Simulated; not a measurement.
**C₄H₁₄N₂Sn: single points with varied inputs**

How do the results and run time of C₄H₁₄N₂Sn respond when the settings are drawn wide?

Program: an electronic-structure code, Gaussian basis. Level of theory: the settings change from run to run. These are calculated values, not measurements.

## Step 1: The geometry

An earlier PBE0-D4 in a triple-zeta def2 set relaxation fixed the geometry. Sn takes a core potential in def2 sets; no spin-orbit term is included.

SMILES `C[N](C)[SnH2][N](C)C`, 21 atoms, charge 0, spin multiplicity 1.

Atoms are counted from 1 here; the program's logs count them from 0.

Bond lengths: C1–N2 1.441 Å, C1–H8 1.093 Å, C1–H9 1.099 Å, C1–H10 1.102 Å, N2–C3 1.440 Å, N2–Sn4 2.013 Å, C3–H11 1.099 Å, C3–H12 1.093 Å, C3–H13 1.104 Å, Sn4–N5 2.028 Å, Sn4–H14 1.716 Å, Sn4–H15 1.706 Å, N5–C6 1.439 Å, N5–C7 1.440 Å, C6–H16 1.099 Å, C6–H17 1.094 Å, C6–H18 1.104 Å, C7–H19 1.104 Å and more. Angles: N2–C1–H8 111.0°, N2–C1–H9 110.4°, N2–C1–H10 113.3°, H8–C1–H9 107.4°, H8–C1–H10 107.4°, H9–C1–H10 107.2°, C1–N2–C3 113.1°, C1–N2–Sn4 119.1°, C3–N2–Sn4 120.8°, N2–C3–H11 110.5°, N2–C3–H12 110.9°, N2–C3–H13 113.3°, H11–C3–H12 107.3°, H11–C3–H13 106.9°, H12–C3–H13 107.7°, N2–Sn4–N5 106.9°, N2–Sn4–H14 105.1°, N2–Sn4–H15 110.6° and more.

## Step 2: r2SCAN50/x2c-TZVPPall

Options: D3(BJ) with three-body dispersion.

in.yaml reads:

```yaml
crystal:
  periodic: [false, false, false]
  atoms:
    - {symbol: C, position_ang: [-0.953371, -1.990125, 0.871309]}
    - {symbol: N, position_ang: [-0.392521, -1.680856, -0.419014]}
    - {symbol: C, position_ang: [0.808321, -2.421667, -0.704289]}
    - {symbol: Sn, position_ang: [-0.681685, 0.152799, -1.197400]}
    - {symbol: N, position_ang: [-0.102019, 1.490694, 0.212848]}
    - {symbol: C, position_ang: [-0.576058, 2.848367, 0.151380]}
    - {symbol: C, position_ang: [1.239553, 1.385933, 0.726098]}
    - {symbol: H, position_ang: [-1.885770, -1.443477, 1.034329]}
    - {symbol: H, position_ang: [-1.184657, -3.062324, 0.940992]}
    - {symbol: H, position_ang: [-0.278893, -1.747048, 1.708836]}
    - {symbol: H, position_ang: [0.601750, -3.501333, -0.712808]}
    - {symbol: H, position_ang: [1.204102, -2.158945, -1.688518]}
    - {symbol: H, position_ang: [1.610442, -2.254622, 0.034971]}
    - {symbol: H, position_ang: [0.252961, 0.179743, -2.636036]}
    - {symbol: H, position_ang: [-2.346126, 0.457216, -1.415525]}
    - {symbol: H, position_ang: [-0.577985, 3.298165, 1.154408]}
    - {symbol: H, position_ang: [-1.604402, 2.883081, -0.219871]}
    - {symbol: H, position_ang: [0.036069, 3.503449, -0.492360]}
    - {symbol: H, position_ang: [1.989940, 1.920740, 0.118292]}
    - {symbol: H, position_ang: [1.546401, 0.338089, 0.790469]}
    - {symbol: H, position_ang: [1.293959, 1.802102, 1.741881]}
basis:
  gaussian: {orbitals: x2c-TZVPPall}
hamiltonian: {xc: {name: r2SCAN50}, dispersion: d3bjatm}
output: {forces: true}
```

Run with:

```sh
dft run in.yaml --threads 4 --pin off --events-out ev --progress --plain --max-ram 63488MiB --backend cuda --devices 0, --max-vram 37GiB
```

Output, cut to the lines that bear on the results:

```text
Functional definition: r2SCAN50
  name "r2SCAN50"
  cite "Bursch, Neugebauer, Ehlert & Grimme, J. Chem. Phys. 156, 134105 (2022) doi:10.1063/5.0086040"
  cite "Furness, Kaplan, Ning, Perdew & Sun, J. Phys. Chem. Lett. 11, 8208 (2020) doi:10.1021/acs.jpclett.0c02405"
  cite "Furness, Kaplan, Ning, Perdew & Sun, J. Phys. Chem. Lett. 11, 9248 (2020) doi:10.1021/acs.jpclett.0c03077"
  parent r2scan
[...]
2776 factors; their error is unknown
[...]
mean field -175430.23247419 eV, -6446.9421325442 hartree, gradient 2.1e-5 eV, S^2 0.000000; 0 other end points of the search recorded, 0 dependent functions left out
[...]
reference -175430.23248427 eV, -6446.9421329144 hartree; 51, 51 occupied and 391, 391 virtual orbitals, 2776 factors
Total energy: -175430.43625796 eV, -6446.9496214596 hartree
Relativity: scalar
Atom 0 at    -0.953371    -1.990125     0.871309 Å, force     0.015859    -0.048907     0.028869 eV/Å
Atom 1 at    -0.392521    -1.680856    -0.419014 Å, force     0.114009     0.087353     0.104002 eV/Å
Atom 2 at     0.808321    -2.421667    -0.704289 Å, force     0.009391    -0.051647     0.027487 eV/Å
Atom 3 at    -0.681685     0.152799    -1.197400 Å, force     0.072619    -0.047484     0.214029 eV/Å
Atom 4 at    -0.102019     1.490694     0.212848 Å, force     0.114870     0.043826    -0.172621 eV/Å
Atom 5 at    -0.576058     2.848367     0.151380 Å, force     0.016989     0.045019     0.035432 eV/Å
Atom 6 at     1.239553     1.385933     0.726098 Å, force     0.022939     0.050641     0.041994 eV/Å
Atom 7 at    -1.885770    -1.443477     1.034329 Å, force     0.285843    -0.160860    -0.060879 eV/Å
Atom 8 at    -1.184657    -3.062324     0.940992 Å, force     0.073342     0.339853    -0.031019 eV/Å
Atom 9 at    -0.278893    -1.747048     1.708836 Å, force    -0.199367    -0.064694    -0.286511 eV/Å
Atom 10 at     0.601750    -3.501333    -0.712808 Å, force     0.055810     0.347035     0.005122 eV/Å
Atom 11 at     1.204102    -2.158945    -1.688518 Å, force    -0.127933    -0.075002     0.302955 eV/Å
Atom 12 at     1.610442    -2.254622     0.034971 Å, force    -0.273849    -0.035762    -0.228927 eV/Å
Atom 13 at     0.252961     0.179743    -2.636036 Å, force    -0.105375     0.015020     0.175624 eV/Å
Atom 14 at    -2.346126     0.457216    -1.415525 Å, force     0.181058    -0.039163     0.018011 eV/Å
Atom 15 at    -0.577985     3.298165     1.154408 Å, force     0.004719    -0.153152    -0.316935 eV/Å
Atom 16 at    -1.604402     2.883081    -0.219871 Å, force     0.320132    -0.021552     0.113455 eV/Å
Atom 17 at     0.036069     3.503449    -0.492360 Å, force    -0.185723    -0.234991     0.200758 eV/Å
Atom 18 at     1.989940     1.920740     0.118292 Å, force    -0.263172    -0.170176     0.178333 eV/Å
Atom 19 at     1.546401     0.338089     0.790469 Å, force    -0.106454     0.305485    -0.026838 eV/Å
Atom 20 at     1.293959     1.802102     1.741881 Å, force    -0.025709    -0.130842    -0.322343 eV/Å
Dipole moment:     0.070968     0.067055    -0.039066 e Å
```

It took 8 s on 1 × H100 (card shared with other runs) with 4 threads of AMD EPYC 7R13, shared host.

Largest force 0.361 eV/Å, dipole 0.51 D.

## Step 3: PBEsol/def2-mTZVPP

Set apart from the defaults: charge +1, multiplicity 2, D4 dispersion, the search for lower states set to light.

Changes to in.yaml since step 2:

```diff
@@ -25,4 +25,7 @@
 basis:
-  gaussian: {orbitals: x2c-TZVPPall}
-hamiltonian: {xc: {name: r2SCAN50}, dispersion: d3bjatm}
+  gaussian: {orbitals: def2-mTZVPP}
+total_charge: 1
+magnetization: {spin_polarized: true, initial_magnetization: 1}
+hamiltonian: {xc: {name: PBEsol}, dispersion: d4}
+scf: {lower_state_search: light}
 output: {forces: true}
```

Run with:

```sh
dft run in.yaml --threads 4 --pin off --events-out ev --progress --plain --max-ram 63488MiB --backend cpu
```

Output, cut to the lines that bear on the results:

```text
Functional definition: PBEsol
  name "PBEsol"
  cite "Perdew et al., Phys. Rev. Lett. 100, 136406 (2008) doi:10.1103/PhysRevLett.100.136406"
  cite "Perdew, Burke & Ernzerhof, Phys. Rev. Lett. 77, 3865 (1996) doi:10.1103/PhysRevLett.77.3865"
  parent pbesol
[...]
2233 factors; their error is unknown
[...]
mean field -13134.76093653 eV, -482.6935613569 hartree, gradient 1.6e-5 eV, S^2 0.753870; 1 other end points of the search recorded, 0 dependent functions left out
[...]
reference -13134.76099408 eV, -482.6935634716 hartree; 37, 36 occupied and 193, 194 virtual orbitals, 2233 factors
Total energy: -13134.93413844 eV, -482.6999264097 hartree
Atom 0 at    -0.953371    -1.990125     0.871309 Å, force    -0.528652     0.027992    -0.308820 eV/Å
Atom 1 at    -0.392521    -1.680856    -0.419014 Å, force     0.791127    -0.535367     1.092150 eV/Å
[...]
Atom 11 at     1.204102    -2.158945    -1.688518 Å, force     0.112519     0.079651    -0.292447 eV/Å
Atom 12 at     1.610442    -2.254622     0.034971 Å, force     0.054052     0.084759     0.298458 eV/Å
Atom 13 at     0.252961     0.179743    -2.636036 Å, force     0.073313     0.040770     0.145296 eV/Å
Atom 14 at    -2.346126     0.457216    -1.415525 Å, force     0.030662    -0.012608     0.129216 eV/Å
Atom 15 at    -0.577985     3.298165     1.154408 Å, force     0.127689     0.037412     0.316971 eV/Å
Atom 16 at    -1.604402     2.883081    -0.219871 Å, force    -0.304839    -0.011419    -0.110999 eV/Å
Atom 17 at     0.036069     3.503449    -0.492360 Å, force     0.251036     0.084703    -0.104549 eV/Å
Atom 18 at     1.989940     1.920740     0.118292 Å, force     0.077561     0.189549    -0.180810 eV/Å
Atom 19 at     1.546401     0.338089     0.790469 Å, force     0.101746    -0.328984    -0.006067 eV/Å
Atom 20 at     1.293959     1.802102     1.741881 Å, force    -0.044928     0.222950     0.229888 eV/Å
Dipole moment:     0.319065     0.054335     0.413271 e Å
```

It took 9.6 s on 4 threads of AMD EPYC 7R13, shared host.

Largest force 1.976 eV/Å, ⟨S²⟩ 0.754.

## Step 4: LC-wPBE/def2-mTZVP

Changes to in.yaml since step 3:

```diff
@@ -25,7 +25,4 @@
 basis:
-  gaussian: {orbitals: def2-mTZVPP}
-total_charge: 1
-magnetization: {spin_polarized: true, initial_magnetization: 1}
-hamiltonian: {xc: {name: PBEsol}, dispersion: d4}
-scf: {lower_state_search: light}
+  gaussian: {orbitals: def2-mTZVP}
+hamiltonian: {xc: {name: LC-wPBE}}
 output: {forces: true}
```

Same command.

Output, cut to the lines that bear on the results:

```text
Functional definition: LC-wPBE
  name "LC-wPBE"
  cite "Vydrov & Scuseria, J. Chem. Phys. 125, 234109 (2006) doi:10.1063/1.2409292"
  cite "Heyd & Scuseria, J. Chem. Phys. 120, 7274 (2004) doi:10.1063/1.1668634"
  cite "Ernzerhof & Perdew, J. Chem. Phys. 109, 3313 (1998) doi:10.1063/1.476928"
  cite "Perdew, Burke & Ernzerhof, Phys. Rev. Lett. 77, 3865 (1996) doi:10.1103/PhysRevLett.77.3865"
  parent pbe
[...]
2005 factors; their error is unknown
685 factors; integrals over basis functions are off by at most 7.6e-6 eV
[...]
mean field -13185.45555131 eV, -484.5565540878 hartree, gradient 5.0e-5 eV, S^2 0.000000; 0 other end points of the search recorded, 0 dependent functions left out
[...]
reference -13185.45555132 eV, -484.5565540882 hartree; 37, 37 occupied and 155, 155 virtual orbitals, 2005 factors
Total energy: -13185.45555132 eV, -484.5565540882 hartree
[...]
Atom 11 at     1.204102    -2.158945    -1.688518 Å, force    -0.011630    -0.031215     0.043484 eV/Å
Atom 12 at     1.610442    -2.254622     0.034971 Å, force    -0.072214    -0.004065    -0.054463 eV/Å
Atom 13 at     0.252961     0.179743    -2.636036 Å, force    -0.100365     0.021613     0.122971 eV/Å
Atom 14 at    -2.346126     0.457216    -1.415525 Å, force     0.132196    -0.016345    -0.020784 eV/Å
Atom 15 at    -0.577985     3.298165     1.154408 Å, force    -0.017187    -0.032146    -0.085343 eV/Å
Atom 16 at    -1.604402     2.883081    -0.219871 Å, force     0.047525     0.011498     0.032007 eV/Å
Atom 17 at     0.036069     3.503449    -0.492360 Å, force    -0.039444    -0.067736     0.040706 eV/Å
Atom 18 at     1.989940     1.920740     0.118292 Å, force    -0.074004    -0.040569     0.032493 eV/Å
Atom 19 at     1.546401     0.338089     0.790469 Å, force    -0.008490     0.057555     0.013132 eV/Å
Atom 20 at     1.293959     1.802102     1.741881 Å, force     0.003927    -0.047566    -0.077863 eV/Å
Dipole moment:     0.090831     0.077527    -0.040589 e Å
```

It took 3.9 s on 4 threads of AMD EPYC 7R13, shared host.

Largest force 0.243 eV/Å, dipole 0.61 D.

## Step 5: PBE-QIDH/def2-TZVP

Options: multiplicity 3, atoms shaken by 0.08 Å, the search for lower states set to full.

in.yaml reads:

```yaml
crystal:
  periodic: [false, false, false]
  atoms:
    - {symbol: C, position_ang: [-0.751266, -1.957109, 0.847904]}
    - {symbol: N, position_ang: [-0.343846, -1.660593, -0.438537]}
    - {symbol: C, position_ang: [0.897384, -2.467750, -0.792301]}
    - {symbol: Sn, position_ang: [-0.679382, 0.212163, -1.311955]}
    - {symbol: N, position_ang: [-0.129139, 1.487897, 0.173097]}
    - {symbol: C, position_ang: [-0.551809, 2.970930, 0.040183]}
    - {symbol: C, position_ang: [1.241231, 1.396443, 0.733374]}
    - {symbol: H, position_ang: [-1.829722, -1.497010, 1.001017]}
    - {symbol: H, position_ang: [-1.265837, -3.135699, 0.839445]}
    - {symbol: H, position_ang: [-0.229644, -1.812269, 1.772543]}
    - {symbol: H, position_ang: [0.644092, -3.532567, -0.692758]}
    - {symbol: H, position_ang: [1.209968, -2.172932, -1.748952]}
    - {symbol: H, position_ang: [1.445628, -2.183762, 0.026241]}
    - {symbol: H, position_ang: [0.137650, 0.253111, -2.672943]}
    - {symbol: H, position_ang: [-2.325355, 0.622676, -1.388241]}
    - {symbol: H, position_ang: [-0.541854, 3.477608, 1.192631]}
    - {symbol: H, position_ang: [-1.592112, 2.932394, -0.259543]}
    - {symbol: H, position_ang: [0.142567, 3.542350, -0.408913]}
    - {symbol: H, position_ang: [2.020709, 1.765017, 0.040522]}
    - {symbol: H, position_ang: [1.481485, 0.414677, 0.863454]}
    - {symbol: H, position_ang: [1.271020, 1.887045, 1.616487]}
basis:
  gaussian: {orbitals: def2-TZVP}
magnetization: {spin_polarized: true, initial_magnetization: 2}
hamiltonian: {xc: {name: PBE-QIDH}}
scf: {lower_state_search: full}
output: {forces: true}
```

Run with:

```sh
dft run in.yaml --threads 4 --pin off --events-out ev --progress --plain --max-ram 63488MiB --backend cuda --devices 0, --max-vram 37GiB
```

Output, cut to the lines that bear on the results:

```text
Functional definition: PBE-QIDH
  name "PBE-QIDH"
  cite "Brémond, Sancho-García, Pérez-Jiménez & Adamo, J. Chem. Phys. 141, 031101 (2014) doi:10.1063/1.4890314"
  cite "Perdew, Burke & Ernzerhof, Phys. Rev. Lett. 77, 3865 (1996) doi:10.1103/PhysRevLett.77.3865"
[...]
2368 factors; integrals over basis functions are off by at most 1.3e-3 eV
[...]
mean field -13152.90255061 eV, -483.3602533774 hartree, gradient 7.9e-6 eV, S^2 2.014589; 9 other end points of the search recorded, 0 dependent functions left out
10 core orbitals not correlated: weight in the atoms' cores, before any rotation towards them, 1.000 or more for the frozen orbitals, at most 0.000 for the correlated occupied ones
reference -13152.90257187 eV, -483.3602541587 hartree; 28, 26 occupied and 282, 284 virtual orbitals, 2368 factors
second order -43.51004280 eV of doubles, -0.00000000 eV of singles
[...]
Atom 11 at     1.209968    -2.172932    -1.748952 Å, force     0.730152     0.294382    -1.164284 eV/Å
Atom 12 at     1.445628    -2.183762     0.026241 Å, force     2.431177     0.428774     1.576506 eV/Å
Atom 13 at     0.137650     0.253111    -2.672943 Å, force     1.191419     0.571434    -1.826338 eV/Å
Atom 14 at    -2.325355     0.622676    -1.388241 Å, force    -0.039601     0.406044    -0.311796 eV/Å
Atom 15 at    -0.541854     3.477608     1.192631 Å, force    -0.207847    -1.559016    -2.771297 eV/Å
Atom 16 at    -1.592112     2.932394    -0.259543 Å, force     0.254458     0.652460    -0.537561 eV/Å
Atom 17 at     0.142567     3.542350    -0.408913 Å, force     1.998969     1.914524    -2.544656 eV/Å
Atom 18 at     2.020709     1.765017     0.040522 Å, force    -0.201109     0.331464     0.292327 eV/Å
Atom 19 at     1.481485     0.414677     0.863454 Å, force     0.580796    -2.904043     0.674519 eV/Å
Atom 20 at     1.271020     1.887045     1.616487 Å, force     0.273607     1.689166     2.885150 eV/Å
Dipole moment:     0.486800    -0.888644     0.547148 e Å
```

It took 39 s on 1 × H100 (card shared with other runs) with 4 threads of AMD EPYC 7R13, shared host; peak host memory 2.3 GiB.

Largest force 8.024 eV/Å, dipole 5.53 D, ⟨S²⟩ 2.015.

## Step 6: PBE0-DH/def2-mTZVPP

This run has atoms shaken by 0.08 Å.

in.yaml reads:

```yaml
crystal:
  periodic: [false, false, false]
  atoms:
    - {symbol: C, position_ang: [-0.994244, -1.991490, 0.835913]}
    - {symbol: N, position_ang: [-0.335629, -1.701207, -0.402106]}
    - {symbol: C, position_ang: [0.841363, -2.275310, -0.786370]}
    - {symbol: Sn, position_ang: [-0.697681, 0.163153, -1.411239]}
    - {symbol: N, position_ang: [0.013248, 1.347191, 0.264875]}
    - {symbol: C, position_ang: [-0.562410, 2.909713, 0.101132]}
    - {symbol: C, position_ang: [1.295089, 1.270320, 0.653887]}
    - {symbol: H, position_ang: [-1.869709, -1.384435, 0.954191]}
    - {symbol: H, position_ang: [-1.189431, -2.951594, 0.873238]}
    - {symbol: H, position_ang: [-0.244036, -1.580131, 1.633205]}
    - {symbol: H, position_ang: [0.660012, -3.546980, -0.767884]}
    - {symbol: H, position_ang: [1.290636, -2.201455, -1.716294]}
    - {symbol: H, position_ang: [1.560043, -2.209708, 0.058525]}
    - {symbol: H, position_ang: [0.379431, 0.152210, -2.727761]}
    - {symbol: H, position_ang: [-2.335346, 0.437358, -1.474474]}
    - {symbol: H, position_ang: [-0.575946, 3.235505, 1.264087]}
    - {symbol: H, position_ang: [-1.605273, 2.896321, -0.247210]}
    - {symbol: H, position_ang: [0.124291, 3.568333, -0.436698]}
    - {symbol: H, position_ang: [1.961653, 1.940601, 0.221365]}
    - {symbol: H, position_ang: [1.443457, 0.463247, 0.792732]}
    - {symbol: H, position_ang: [1.249087, 1.608824, 1.722125]}
basis:
  gaussian: {orbitals: def2-mTZVPP}
hamiltonian: {xc: {name: PBE0-DH}}
```

Run with:

```sh
dft run in.yaml --threads 4 --pin off --events-out ev --progress --plain --max-ram 63488MiB --backend cpu
```

Output, cut to the lines that bear on the results:

```text
Functional definition: PBE0-DH
  name "PBE0-DH"
  cite "Brémond & Adamo, J. Chem. Phys. 135, 024106 (2011) doi:10.1063/1.3604569"
  cite "Perdew, Burke & Ernzerhof, Phys. Rev. Lett. 77, 3865 (1996) doi:10.1103/PhysRevLett.77.3865"
[...]
2228 factors; integrals over basis functions are off by at most 1.3e-3 eV
[...]
mean field -13167.59917339 eV, -483.9003443027 hartree, gradient 4.0e-6 eV, S^2 0.000000; 0 other end points of the search recorded, 0 dependent functions left out
10 core orbitals not correlated: weight in the atoms' cores, before any rotation towards them, 1.000 or more for the frozen orbitals, at most 0.000 for the correlated occupied ones
reference -13167.59920274 eV, -483.9003453814 hartree; 27, 27 occupied and 193, 193 virtual orbitals, 2228 factors
second order -39.54986423 eV of doubles, -0.00000000 eV of singles
Total energy: -13172.54293577 eV, -484.0820242192 hartree
```

Run time: 7 s. Hardware: 4 threads of AMD EPYC 7R13, shared host.

## Step 7: r2SCAN0/def2-SVP

Set apart from the defaults: D3(BJ) with three-body dispersion, high accuracy, the search for lower states set to light.

in.yaml reads:

```yaml
crystal:
  periodic: [false, false, false]
  atoms:
    - {symbol: C, position_ang: [-0.953371, -1.990125, 0.871309]}
    - {symbol: N, position_ang: [-0.392521, -1.680856, -0.419014]}
    - {symbol: C, position_ang: [0.808321, -2.421667, -0.704289]}
    - {symbol: Sn, position_ang: [-0.681685, 0.152799, -1.197400]}
    - {symbol: N, position_ang: [-0.102019, 1.490694, 0.212848]}
    - {symbol: C, position_ang: [-0.576058, 2.848367, 0.151380]}
    - {symbol: C, position_ang: [1.239553, 1.385933, 0.726098]}
    - {symbol: H, position_ang: [-1.885770, -1.443477, 1.034329]}
    - {symbol: H, position_ang: [-1.184657, -3.062324, 0.940992]}
    - {symbol: H, position_ang: [-0.278893, -1.747048, 1.708836]}
    - {symbol: H, position_ang: [0.601750, -3.501333, -0.712808]}
    - {symbol: H, position_ang: [1.204102, -2.158945, -1.688518]}
    - {symbol: H, position_ang: [1.610442, -2.254622, 0.034971]}
    - {symbol: H, position_ang: [0.252961, 0.179743, -2.636036]}
    - {symbol: H, position_ang: [-2.346126, 0.457216, -1.415525]}
    - {symbol: H, position_ang: [-0.577985, 3.298165, 1.154408]}
    - {symbol: H, position_ang: [-1.604402, 2.883081, -0.219871]}
    - {symbol: H, position_ang: [0.036069, 3.503449, -0.492360]}
    - {symbol: H, position_ang: [1.989940, 1.920740, 0.118292]}
    - {symbol: H, position_ang: [1.546401, 0.338089, 0.790469]}
    - {symbol: H, position_ang: [1.293959, 1.802102, 1.741881]}
basis:
  gaussian: {orbitals: def2-SVP}
hamiltonian: {xc: {name: r2SCAN0}, dispersion: d3bjatm}
accuracy: high
scf: {lower_state_search: light}
output: {forces: true}
```

Same command.

Output, cut to the lines that bear on the results:

```text
Functional definition: r2SCAN0
  name "r2SCAN0"
  cite "Bursch, Neugebauer, Ehlert & Grimme, J. Chem. Phys. 156, 134105 (2022) doi:10.1063/5.0086040"
  cite "Furness, Kaplan, Ning, Perdew & Sun, J. Phys. Chem. Lett. 11, 8208 (2020) doi:10.1021/acs.jpclett.0c02405"
  cite "Furness, Kaplan, Ning, Perdew & Sun, J. Phys. Chem. Lett. 11, 9248 (2020) doi:10.1021/acs.jpclett.0c03077"
  parent r2scan
[...]
4712 factors; integrals over basis functions are off by at most 7.0e-8 eV
[...]
mean field -13177.33703734 eV, -484.2582042025 hartree, gradient 5.1e-8 eV, S^2 0.000000; 0 other end points of the search recorded, 0 dependent functions left out
[...]
reference -13177.33703824 eV, -484.2582042356 hartree; 37, 37 occupied and 143, 143 virtual orbitals, 4712 factors
Total energy: -13177.52096788 eV, -484.2649635252 hartree
[...]
Atom 11 at     1.204102    -2.158945    -1.688518 Å, force     0.058972     0.015343    -0.121020 eV/Å
Atom 12 at     1.610442    -2.254622     0.034971 Å, force     0.102317     0.005706     0.077932 eV/Å
Atom 13 at     0.252961     0.179743    -2.636036 Å, force    -0.021582    -0.004803     0.012436 eV/Å
Atom 14 at    -2.346126     0.457216    -1.415525 Å, force     0.024189    -0.010121    -0.003537 eV/Å
Atom 15 at    -0.577985     3.298165     1.154408 Å, force    -0.012405     0.073383     0.102698 eV/Å
Atom 16 at    -1.604402     2.883081    -0.219871 Å, force    -0.126538     0.022917    -0.036729 eV/Å
Atom 17 at     0.036069     3.503449    -0.492360 Å, force     0.063037     0.091084    -0.069581 eV/Å
Atom 18 at     1.989940     1.920740     0.118292 Å, force     0.102261     0.059771    -0.058607 eV/Å
Atom 19 at     1.546401     0.338089     0.790469 Å, force     0.038615    -0.139829     0.011687 eV/Å
Atom 20 at     1.293959     1.802102     1.741881 Å, force     0.029291     0.036870     0.119459 eV/Å
Dipole moment:     0.082760     0.068516    -0.031693 e Å
```

Run time: 19 s. Hardware: 4 threads of AMD EPYC 7R13, shared host; peak memory 1.5 GiB.

Largest force 0.314 eV/Å, dipole 0.54 D.

[end of part 1 of 2]
